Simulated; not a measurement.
# LaGaO3: densities and their differences

Aim: see in LaGaO3 how the density differs from that of free atoms, which states sit where, how charge passes between sublattices, where an added electron goes, how the density follows a moved atom and how compression changes the bonding charge. The geometry is as listed and is not relaxed.

Method: DFT PBE, scalar-relativistic, plane waves, PAW.

## Step 1: The starting structure

Symmetry: Pm-3m, No. 221, cubic system. The conventional cell has a = 3.913 Å, b = 3.913 Å, c = 3.913 Å, α = 90.00°, β = 90.00°, γ = 90.00°. La (site symmetry m-3m) is surrounded by 12 O at 2.77 Å. Around Ga (site symmetry m-3m) lie 6 O at 1.96 Å. Around O (site symmetry 4/mmm) lie 2 Ga at 1.96 Å and 4 La at 2.77 Å.

Coordinates:

```
CELL_PARAMETERS angstrom
3.91346 0.00000 0.00000
0.00000 3.91346 0.00000
0.00000 0.00000 3.91346
ATOMIC_POSITIONS crystal
La 0.50000 0.50000 0.50000
Ga 0.00000 0.00000 0.00000
O 0.00000 0.50000 0.00000
O 0.00000 0.00000 0.50000
O 0.50000 0.00000 0.00000
```

The structure comes from the Materials Project (structure only).

## Step 2: Ground state at the listed geometry

Contents of input.yaml:

```yaml
crystal:
  lattice:
    - [3.913456, 0.0, 0.0]
    - [0.0, 3.913456, 0.0]
    - [0.0, 0.0, 3.913456]
  atoms:
    - { symbol: La, position: [0.5, 0.5, 0.5] }
    - { symbol: Ga, position: [0.0, 0.0, 0.0] }
    - { symbol: O, position: [0.0, 0.5, 0.0] }
    - { symbol: O, position: [0.0, 0.0, 0.5] }
    - { symbol: O, position: [0.5, 0.0, 0.0] }
basis:
  ecutwfc: 420
  fft_grid_basis: typed
kpoints:
  mp_grid: { grid: [6, 6, 6] }
hamiltonian:
  xc: pbe
  pseudopotentials: { kind: paw }
scf:
  occupations: { method: gaussian, width: 0.05 }
output:
  forces: true
  stress: true
  eigenvalues: true
  bader: true
  write_density: true
  volumetric_format: npy
  elf: true
```

Command:

```bash
$ dft run input.yaml --threads 2 --pin off --max-ram 4096MiB --backend cpu --events-out ev --progress --plain --runs-dir out
```

Standard output, cut to the lines that bear on the results:

```text
Warning: RAYON_NUM_THREADS=2 ignored (pool sized by the plan → 2); use --threads N
[...]
Pseudopotentials: kind: paw
Pseudopotential: La, paw, valence charge 11, recommended cutoff 420 eV (normal), La.paw
Pseudopotential: Ga, paw, valence charge 13, recommended cutoff 420 eV (normal), Ga.paw
Pseudopotential: O, paw, valence charge 6, recommended cutoff 420 eV (normal), O.paw
Functional definition: PBE
[...]
Crystal: 5 atoms, lattice volume = 59.935 Å³
Basis set: ecut = 420 eV, 1189 PW (Γ), exchange–correlation on 54×54×54 points (8 copies of the dense FFT grid, shifted against one another)
Bands: 26, of which v1, the nominal top of the filled ones, is band 21 counted from 1 (20 counted from 0)
Symmetry: 48 space group operations
Space group: Pm-3m (ITA 221), of the structure as read, at distance tolerance 3.9e-5 Å
k-points: 20 of 216
[...]
SCF iter   1: F=—  HF=-11740.952113 eV  |F-HF|=—  |Δ(HF+E_count)|=         —  Δρ=2.61e-3  dr2=2.70e-3  ethr=1.77e-3  ⟨swp⟩=4.2  Hψ=2155  notcnv=0
[...]
SCF iter   6: F=-11740.952279 eV  HF=-11740.952279 eV  |F-HF|=7.22e-9  |Δ(HF+E_count)|=   5.94e-8  Δρ=9.61e-6  dr2=4.55e-8  ethr=2.38e-10  ⟨swp⟩=6.2  Hψ=2212  notcnv=0
[...]
SCF converged after 6 iterations
Free energy (F): -11740.952279 eV
[...]
E sigma→0 (E₀):  -11740.952279 eV
Fermi energy:    12.891663 eV
[...]
--- Forces (eV/Å), atoms counted from 1 ---
  atom   1  La     0.00000000     0.00000000    -0.00000000
  atom   2  Ga    -0.00000000    -0.00000000     0.00000000
  atom   3  O      0.00000000    -0.00000000    -0.00000000
  atom   4  O      0.00000000     0.00000000     0.00000000
  atom   5  O     -0.00000000    -0.00000000     0.00000000
[...]
--- Stress (GPa, compression-positive) ---
        0.074660      -0.000000       0.000000
        0.000000       0.074660      -0.000000
        0.000000       0.000000       0.074660
  P = ⅓ Tr σ = 0.0747 GPa (0.747 kbar)
--- Band table (eV; the first three rows and the last of 20) ---
  k-point 0: bands = ["-19.5980", "-6.6929", "-5.3052", "-5.3052", "-3.1166", "-3.1166", "-3.1166", "-1.1265", "-1.1265", "-1.1265", "-0.1923", "-0.1923", "6.8495", "6.8495", "6.8495", "9.9420", "9.9420", "9.9420", "10.9565", "10.9565", "10.9565", "14.5786", "14.5786", "14.7144", [...]
--- Bader charges: 5 sites ---
  site symbol  charge [e]  shift [e]
     0     La      2.1012     0.0000
     1     Ga      1.9298     0.0127
     2      O     -1.3437     0.0042
     3      O     -1.3437     0.0042
     4      O     -1.3437     0.0042
  estimated error of the sums over rays = 3.3e-4 e
```

Wall time 31 s (2 threads of Arm Neoverse N1, shared host); peak memory 0.36 GiB.

## Step 3: The fields of the base run

Density in a lattice plane of the grid's cell (edges 3.91 and 3.91 Å, at 0.000 of the third edge), which holds Ga and O.

Ten even steps from '0' (0.05 e/Å³) to '9' (52.47 e/Å³):
```
642000000001110000000024
210000000000000000000001
000000000000000000000000
000000000000000000000000
000000000000000000000000
000000000000000000000000
000000000000000000000000
000000000000000000000000
110000000000000000000001
111000000000000000000011
110000000000000000000001
000000000000000000000000
000000000000000000000000
000000000000000000000000
000000000000000000000000
000000000000000000000000
000000000000000000000000
210000000000000000000001
642000000001110000000024
973100000011111000000137
```
Columns run along the first of these edges and rows up along the second, over one cell in 24 and 20 even steps from the bottom left corner. Atoms in the plane (fractional): Ga at (0.00, 0.00), O at (0.00, 0.50), O at (0.50, 0.00).

ELF in the same plane.

Values, 12 rows by 12 columns:
```
0.02 0.04 0.15 0.30 0.75 0.76 0.64 0.76 0.75 0.30 0.15 0.04
0.13 0.15 0.15 0.20 0.56 0.79 0.82 0.79 0.56 0.20 0.15 0.15
0.34 0.30 0.20 0.11 0.21 0.50 0.62 0.50 0.21 0.11 0.20 0.30
0.78 0.75 0.56 0.21 0.07 0.13 0.20 0.13 0.07 0.21 0.56 0.75
0.62 0.76 0.79 0.50 0.13 0.04 0.04 0.04 0.13 0.50 0.79 0.76
0.22 0.64 0.82 0.62 0.20 0.04 0.02 0.04 0.20 0.62 0.82 0.64
0.62 0.76 0.79 0.50 0.13 0.04 0.04 0.04 0.13 0.50 0.79 0.76
0.78 0.75 0.56 0.21 0.07 0.13 0.20 0.13 0.07 0.21 0.56 0.75
0.34 0.30 0.20 0.11 0.21 0.50 0.62 0.50 0.21 0.11 0.20 0.30
0.13 0.15 0.15 0.20 0.56 0.79 0.82 0.79 0.56 0.20 0.15 0.15
0.02 0.04 0.15 0.30 0.75 0.76 0.64 0.76 0.75 0.30 0.15 0.04
0.22 0.02 0.13 0.34 0.78 0.62 0.22 0.62 0.78 0.34 0.13 0.02
```
Columns run along the first of these edges and rows up along the second, over one cell in 12 and 12 even steps from the bottom left corner. Atoms in the plane (fractional): Ga at (0.00, 0.00), O at (0.00, 0.50), O at (0.50, 0.00).

Both are smooth fields of the valence electrons: close to the nuclei they are not physical.

The highest ELF values outside the cores: 0.83 in the shell around O, 0.6 Å from O.

The reference for the deformation density is the superposition of neutral spherical atoms (taken from a run stopped after its first cycle, not shown).

Deformation density: the crystal less neutral atoms. These are valence pseudo-densities (PAW): inside the atomic spheres they are not the true ones.

Deformation density in a lattice plane of the grid's cell (edges 3.91 and 3.91 Å, at 0.000 of the third edge), which holds Ga and O.

Ten even steps from '0' (-0.15 e/Å³) to '9' (1.28 e/Å³):
```
641000112111111121100014
110000111122222111100001
000000011111211111000000
000000001111111110000000
111000000111111100000011
111110000011111000001111
221111100000000000111112
111111110000000001111111
012211110000000001111221
012211110000000001111221
012211110000000001111221
111111110000000001111111
221111100000000000111112
111110000011111000001111
111000000111111100000011
000000001111111110000000
000000011111211111000000
110000111122222111100001
641000112111111121100014
972000112110001121100027
```
Columns run along the first of these edges and rows up along the second, over one cell in 24 and 20 even steps from the bottom left corner. Atoms in the plane (fractional): Ga at (0.00, 0.00), O at (0.00, 0.50), O at (0.50, 0.00).

- Ga–O (1.96 Å): Δρ is +0.03 e/Å³ at the midpoint.
- La–O (2.77 Å): Δρ is −0.006 e/Å³ at the midpoint: little charge gathers at the midpoint.
- Outside the cores the largest gain is 0.16 e/Å³, at the edge of the O core regions, and the largest loss 0.13 e/Å³, at the edge of the Ga core regions.
- In all about 0.28 e an atom is rearranged against the free atoms.
- Bader charges: La +2.10, Ga +1.93 and O −1.34 e.

## Step 4: Energy-resolved densities and projections

The windows are set from the levels of the base run, in eV from its Fermi level.

Edit input.yaml of step 2 so:

```diff
@@ -21,9 +21,28 @@
   occupations: { method: gaussian, width: 0.05 }
+  n_extra_bands: 6
 output:
   forces: true
-  stress: true
+  stress: false
   eigenvalues: true
-  bader: true
-  write_density: true
+  bader: false
+  write_density: false
   volumetric_format: npy
-  elf: true
+  band_densities:
+    - { e_range: [-2.29, -1.68] }
+    - { e_range: [1.68, 2.09] }
+    - { e_range: [-9.81, -7.09] }
+    - { e_range: [-7.09, -4.39] }
+    - { e_range: [-9.82, -1.66] }
+    - { e_range: [-14.42, -13.04] }
+    - { e_range: [-16.52, -15.31] }
+  dos:
+    e_range: [-30, 8]
+    de: 0.02
+    method: { smearing: { sigma: 0.03, scheme: gaussian } }
+    projected: { site_lists: { Ga: [Ga], La: [La], O: [O] } }
+checkpoint:
+  read: start.run
+  write: ck
+  compress: false
+  write_wavefunctions: false
+  write_every: 100000
```

Command:

```bash
$ dft run input.yaml --threads 2 --pin off --max-ram 4096MiB --backend cpu --events-out ev --progress --plain --runs-dir out
```

Standard output, cut to the lines that bear on the results:

```text
Warning: RAYON_NUM_THREADS=2 ignored (pool sized by the plan → 2); use --threads N
La: projections on atomic orbitals take those of the free atom [Kr 4d10] 4f0 5s2 5p6 5d1 6s2, of charge +0.00 (hamiltonian.pseudopotentials.projection_atoms); the dataset's partial waves leave at most 1.9e-5 of an orbital's norm unspanned inside its sphere
scf.n_extra_bands = 6 over 21 filled bands (N_el = 42.0): the run solves 27 bands
[...]
Pseudopotentials: kind: paw
Pseudopotential: La, paw, valence charge 11, recommended cutoff 420 eV (normal), La.paw
Pseudopotential: Ga, paw, valence charge 13, recommended cutoff 420 eV (normal), Ga.paw
Pseudopotential: O, paw, valence charge 6, recommended cutoff 420 eV (normal), O.paw
Functional definition: PBE
[...]
Crystal: 5 atoms, lattice volume = 59.935 Å³
[...]
  atom   2  Ga     0.00000000    -0.00000000     0.00000000
  atom   3  O      0.00000000     0.00000000     0.00000000
  atom   4  O     -0.00000000     0.00000000     0.00000000
  atom   5  O      0.00000000     0.00000000     0.00000000
[...]
--- Band table (eV; the first three rows and the last of 20) ---
[... band rows left out ...]
[...]
--- Band densities, each state counted as filled ---
  window                                       electrons  max residual (eV)  cut levels
  e_range: [-2.29, -1.68]                       3.277778             2.0e-6           0
  e_range: [1.68, 2.09]                         0.250000             2.6e-4           0
  e_range: [-9.81, -7.09]                       1.407407             1.3e-6           0
  e_range: [-7.09, -4.39]                       3.888889             1.8e-6           0
  e_range: [-9.82, -1.66]                      18.000000             2.2e-6           0
  e_range: [-14.42, -13.04]                    10.000000             1.0e-6           0
  e_range: [-16.52, -15.31]                     6.000000             4.7e-7           0
```

Wall time 2.7 s (2 threads of Arm Neoverse N1, shared host); peak memory 0.35 GiB.

```
window (eV from the valence-band maximum)                                        what it holds  electrons a cell          main Löwdin character
                        −14.8 to −13.6 eV  a separate group of bands (semicore or deep states)              6.00                   La 5p (85 %)
                        −12.7 to −11.3 eV                            a separate group of bands             10.00                   Ga 3d (95 %)
                           −8.1 to 0.0 eV                         the whole upper valence band             18.00                    O 2p (80 %)
                          −8.1 to −5.4 eV            the lower third of the upper valence band              1.41   O 2p (60 %) and Ga 4s (25 %)
                          −5.4 to −2.7 eV           the middle third of the upper valence band              3.89   O 2p (75 %) and Ga 4p (10 %)
                           −0.6 to 0.0 eV                          the top of the valence band              3.28                    O 2p (95 %)
                        +3.37 to +3.78 eV                    the bottom of the conduction band              0.25  La 4f (55 %) and La 5d (35 %)
```

Density of the top of the valence band, scaled to one electron a cell, in a lattice plane of the grid's cell (edges 3.91 and 3.91 Å, at 0.000 of the third edge), which holds Ga and O.

Ten even steps from ' ' (0.10 × 10⁻³ per Å³) to '@' (348.63 × 10⁻³ per Å³):
```
::..            ..--**%%@@%%**--..            ..
                ..::==++**++==::..              
                  ....::::::....                
                      ......                    
                                                
....                                          ..
--::....                                  ....::
**++==::..                              ..::==++
@@%%**--..                              ..--**%%
@@@@##==::                              ::==##@@
@@%%**--..                              ..--**%%
**++==::..                              ..::==++
--::....                                  ....::
....                                          ..
                                                
                      ......                    
                  ....::::::....                
                ..::==++**++==::..              
::..            ..--**%%@@%%**--..            ..
--::..        ..::==##@@@@@@##==::..        ..::
```
Columns run along the first of these edges and rows up along the second, over one cell in 24 and 20 even steps from the bottom left corner. Atoms in the plane (fractional): Ga at (0.00, 0.00), O at (0.00, 0.50), O at (0.50, 0.00).

Löwdin projections on the PAW files' atomic orbitals give O 2p (95 %). In space (atomic cells sized by Bader volumes) the density divides as O about 90 %, La little and Ga little. It nearly vanishes midway along La–O contacts. The states are tightly held on the atoms.

## Step 5: The crystal without its La atoms

The atoms left keep their places in the same cell.

Contents of input.yaml:

```yaml
crystal:
  lattice:
    - [3.913456, 0.0, 0.0]
    - [0.0, 3.913456, 0.0]
    - [0.0, 0.0, 3.913456]
  atoms:
    - { symbol: Ga, position: [0.0, 0.0, 0.0] }
    - { symbol: O, position: [0.0, 0.5, 0.0], spin: 1.0 }
    - { symbol: O, position: [0.0, 0.0, 0.5], spin: 1.0 }
    - { symbol: O, position: [0.5, 0.0, 0.0], spin: 1.0 }
magnetization:
  spin_polarized: true
basis:
  ecutwfc: 420
  fft_grid_basis: typed
kpoints:
  mp_grid: { grid: [6, 6, 6] }
hamiltonian:
  xc: pbe
  pseudopotentials: { kind: paw }
scf:
  occupations: { method: gaussian, width: 0.1 }
output:
  forces: true
  stress: true
  eigenvalues: true
  bader: true
  write_density: true
  volumetric_format: npy
  populations: true
```

Command:

```bash
$ dft run input.yaml --threads 2 --pin off --max-ram 4096MiB --backend cpu --events-out ev --progress --plain --runs-dir out
```

Standard output, cut to the lines that bear on the results:

```text
Warning: RAYON_NUM_THREADS=2 ignored (pool sized by the plan → 2); use --threads N
[...]
Pseudopotentials: kind: paw
Pseudopotential: Ga, paw, valence charge 13, recommended cutoff 420 eV (normal), Ga.paw
Pseudopotential: O, paw, valence charge 6, recommended cutoff 420 eV (normal), O.paw
Functional definition: PBE
[...]
Crystal: 4 atoms, lattice volume = 59.935 Å³
Basis set: ecut = 420 eV, 1189 PW (Γ), exchange–correlation on 54×54×54 points (8 copies of the dense FFT grid, shifted against one another)
Bands: 21, of which v1, the nominal top of the filled ones, is band 16 counted from 1 (15 counted from 0)
Symmetry: 48 space group operations
Space group: Pm-3m (ITA 221), of the structure as read, at distance tolerance 3.9e-5 Å
Magnetic group: BNS 221.92 (UNI 1594), of the structure as read, at distance tolerance 3.9e-5 Å
k-points: 20 of 216
[...]
Starting moments: Σ|m| = 3 μB on 3 of 4 sites
[...]
  atom   2  O      0.00000000    -0.00000000     0.00000000
  atom   3  O      0.00000000     0.00000000     0.00000000
  atom   4  O      0.00000000    -0.00000000    -0.00000000
[...]
--- Stress (GPa, compression-positive) ---
       -1.083329      -0.000000       0.000000
       -0.000000      -1.083329      -0.000000
        0.000000      -0.000000      -1.083329
  P = ⅓ Tr σ = -1.0833 GPa (-10.833 kbar)
--- Band table (eV; the first three rows and the last of 40) ---
[... band rows left out ...]
[...]
--- Löwdin populations: 4 sites ---
  site symbol       q [e]    m [muB]
     0     Ga     11.9513    -0.1107
     1      O      6.3173     1.0421
     2      O      6.3173     1.0421
     3      O      6.3173     1.0421
  spilling = 0.003123 (of n_electrons = 31.000000)
--- Bader charges: 4 sites ---
  site symbol  charge [e]  shift [e]    m [muB]
     0     Ga      1.9873     0.0127    -0.0395
     1      O     -0.6624     0.0042     1.0132
     2      O     -0.6624     0.0042     1.0132
     3      O     -0.6624     0.0042     1.0132
  estimated error of the sums over rays = 5.5e-4 e
```

It took 23 s on 2 threads of Arm Neoverse N1, shared host; peak memory 0.32 GiB.

## Step 6: The La sublattice alone

The atoms left keep their places in the same cell.

Contents of input.yaml:

```yaml
crystal:
  lattice:
    - [3.913456, 0.0, 0.0]
    - [0.0, 3.913456, 0.0]
    - [0.0, 0.0, 3.913456]
  atoms:
    - { symbol: La, position: [0.5, 0.5, 0.5] }
basis:
  ecutwfc: 420
  fft_grid_basis: typed
kpoints:
  mp_grid: { grid: [6, 6, 6] }
hamiltonian:
  xc: pbe
  pseudopotentials: { kind: paw }
scf:
  occupations: { method: gaussian, width: 0.1 }
output:
  forces: true
  stress: true
  eigenvalues: true
  bader: true
  write_density: true
  volumetric_format: npy
```

Command:

```bash
$ dft run input.yaml --threads 2 --pin off --max-ram 4096MiB --backend cpu --events-out ev --progress --plain --runs-dir out
```

Standard output, cut to the lines that bear on the results:

```text
Warning: RAYON_NUM_THREADS=2 ignored (pool sized by the plan → 2); use --threads N
[...]
Pseudopotentials: kind: paw
Pseudopotential: La, paw, valence charge 11, recommended cutoff 420 eV (normal), La.paw
Functional definition: PBE
[...]
Crystal: 1 atoms, lattice volume = 59.935 Å³
Basis set: ecut = 420 eV, 1189 PW (Γ), exchange–correlation on 54×54×54 points (8 copies of the dense FFT grid, shifted against one another)
Bands: 10, of which v1, the nominal top of the filled ones, is band 6 counted from 1 (5 counted from 0)
Symmetry: 48 space group operations
Space group: Pm-3m (ITA 221), of the structure as read, at distance tolerance 3.9e-5 Å
k-points: 20 of 216
[...]
SCF iter   1: F=—  HF=-6249.069141 eV  |F-HF|=—  |Δ(HF+E_count)|=         —  Δρ=2.37e-3  dr2=2.52e-3  ethr=1.77e-3  ⟨swp⟩=3.3  Hψ=907  notcnv=0
[...]
SCF iter   6: F=-6249.069688 eV  HF=-6249.069688 eV  |F-HF|=2.28e-9  |Δ(HF+E_count)|=   4.94e-9  Δρ=4.35e-6  dr2=4.54e-9  ethr=9.09e-10  ⟨swp⟩=5.2  Hψ=987  notcnv=0
[...]
SCF converged after 6 iterations
Free energy (F): -6249.069688 eV
[...]
E sigma→0 (E₀):  -6249.059033 eV
Entropy (-TS):   -0.021310 eV (-21.310 meV/atom)
Fermi energy:    5.927008 eV
[...]
--- Forces (eV/Å), atoms counted from 1 ---
  atom   1  La     0.00000000    -0.00000000     0.00000000
[...]
--- Stress (GPa, compression-positive) ---
       -4.881630       0.000000       0.000000
        0.000000      -4.881630       0.000000
        0.000000       0.000000      -4.881630
  P = ⅓ Tr σ = -4.8816 GPa (-48.816 kbar)
--- Band table (eV; the first three rows and the last of 20) ---
  k-point 0: bands = ["-27.8056", "-11.1685", "-11.1685", "-11.1685", "3.1700", "5.4098", "5.4098", "6.7764", "6.7764", "6.7764"]
[...]
--- Bader charges: 1 site ---
  site symbol  charge [e]  shift [e]
     0     La      0.0000     0.0000
  estimated error of the sums over rays = 1.7e-6 e
```

Run time: 2.7 s. Hardware: 2 threads of Arm Neoverse N1, shared host; peak memory 0.28 GiB.

(Continued in part 2 of 2.)
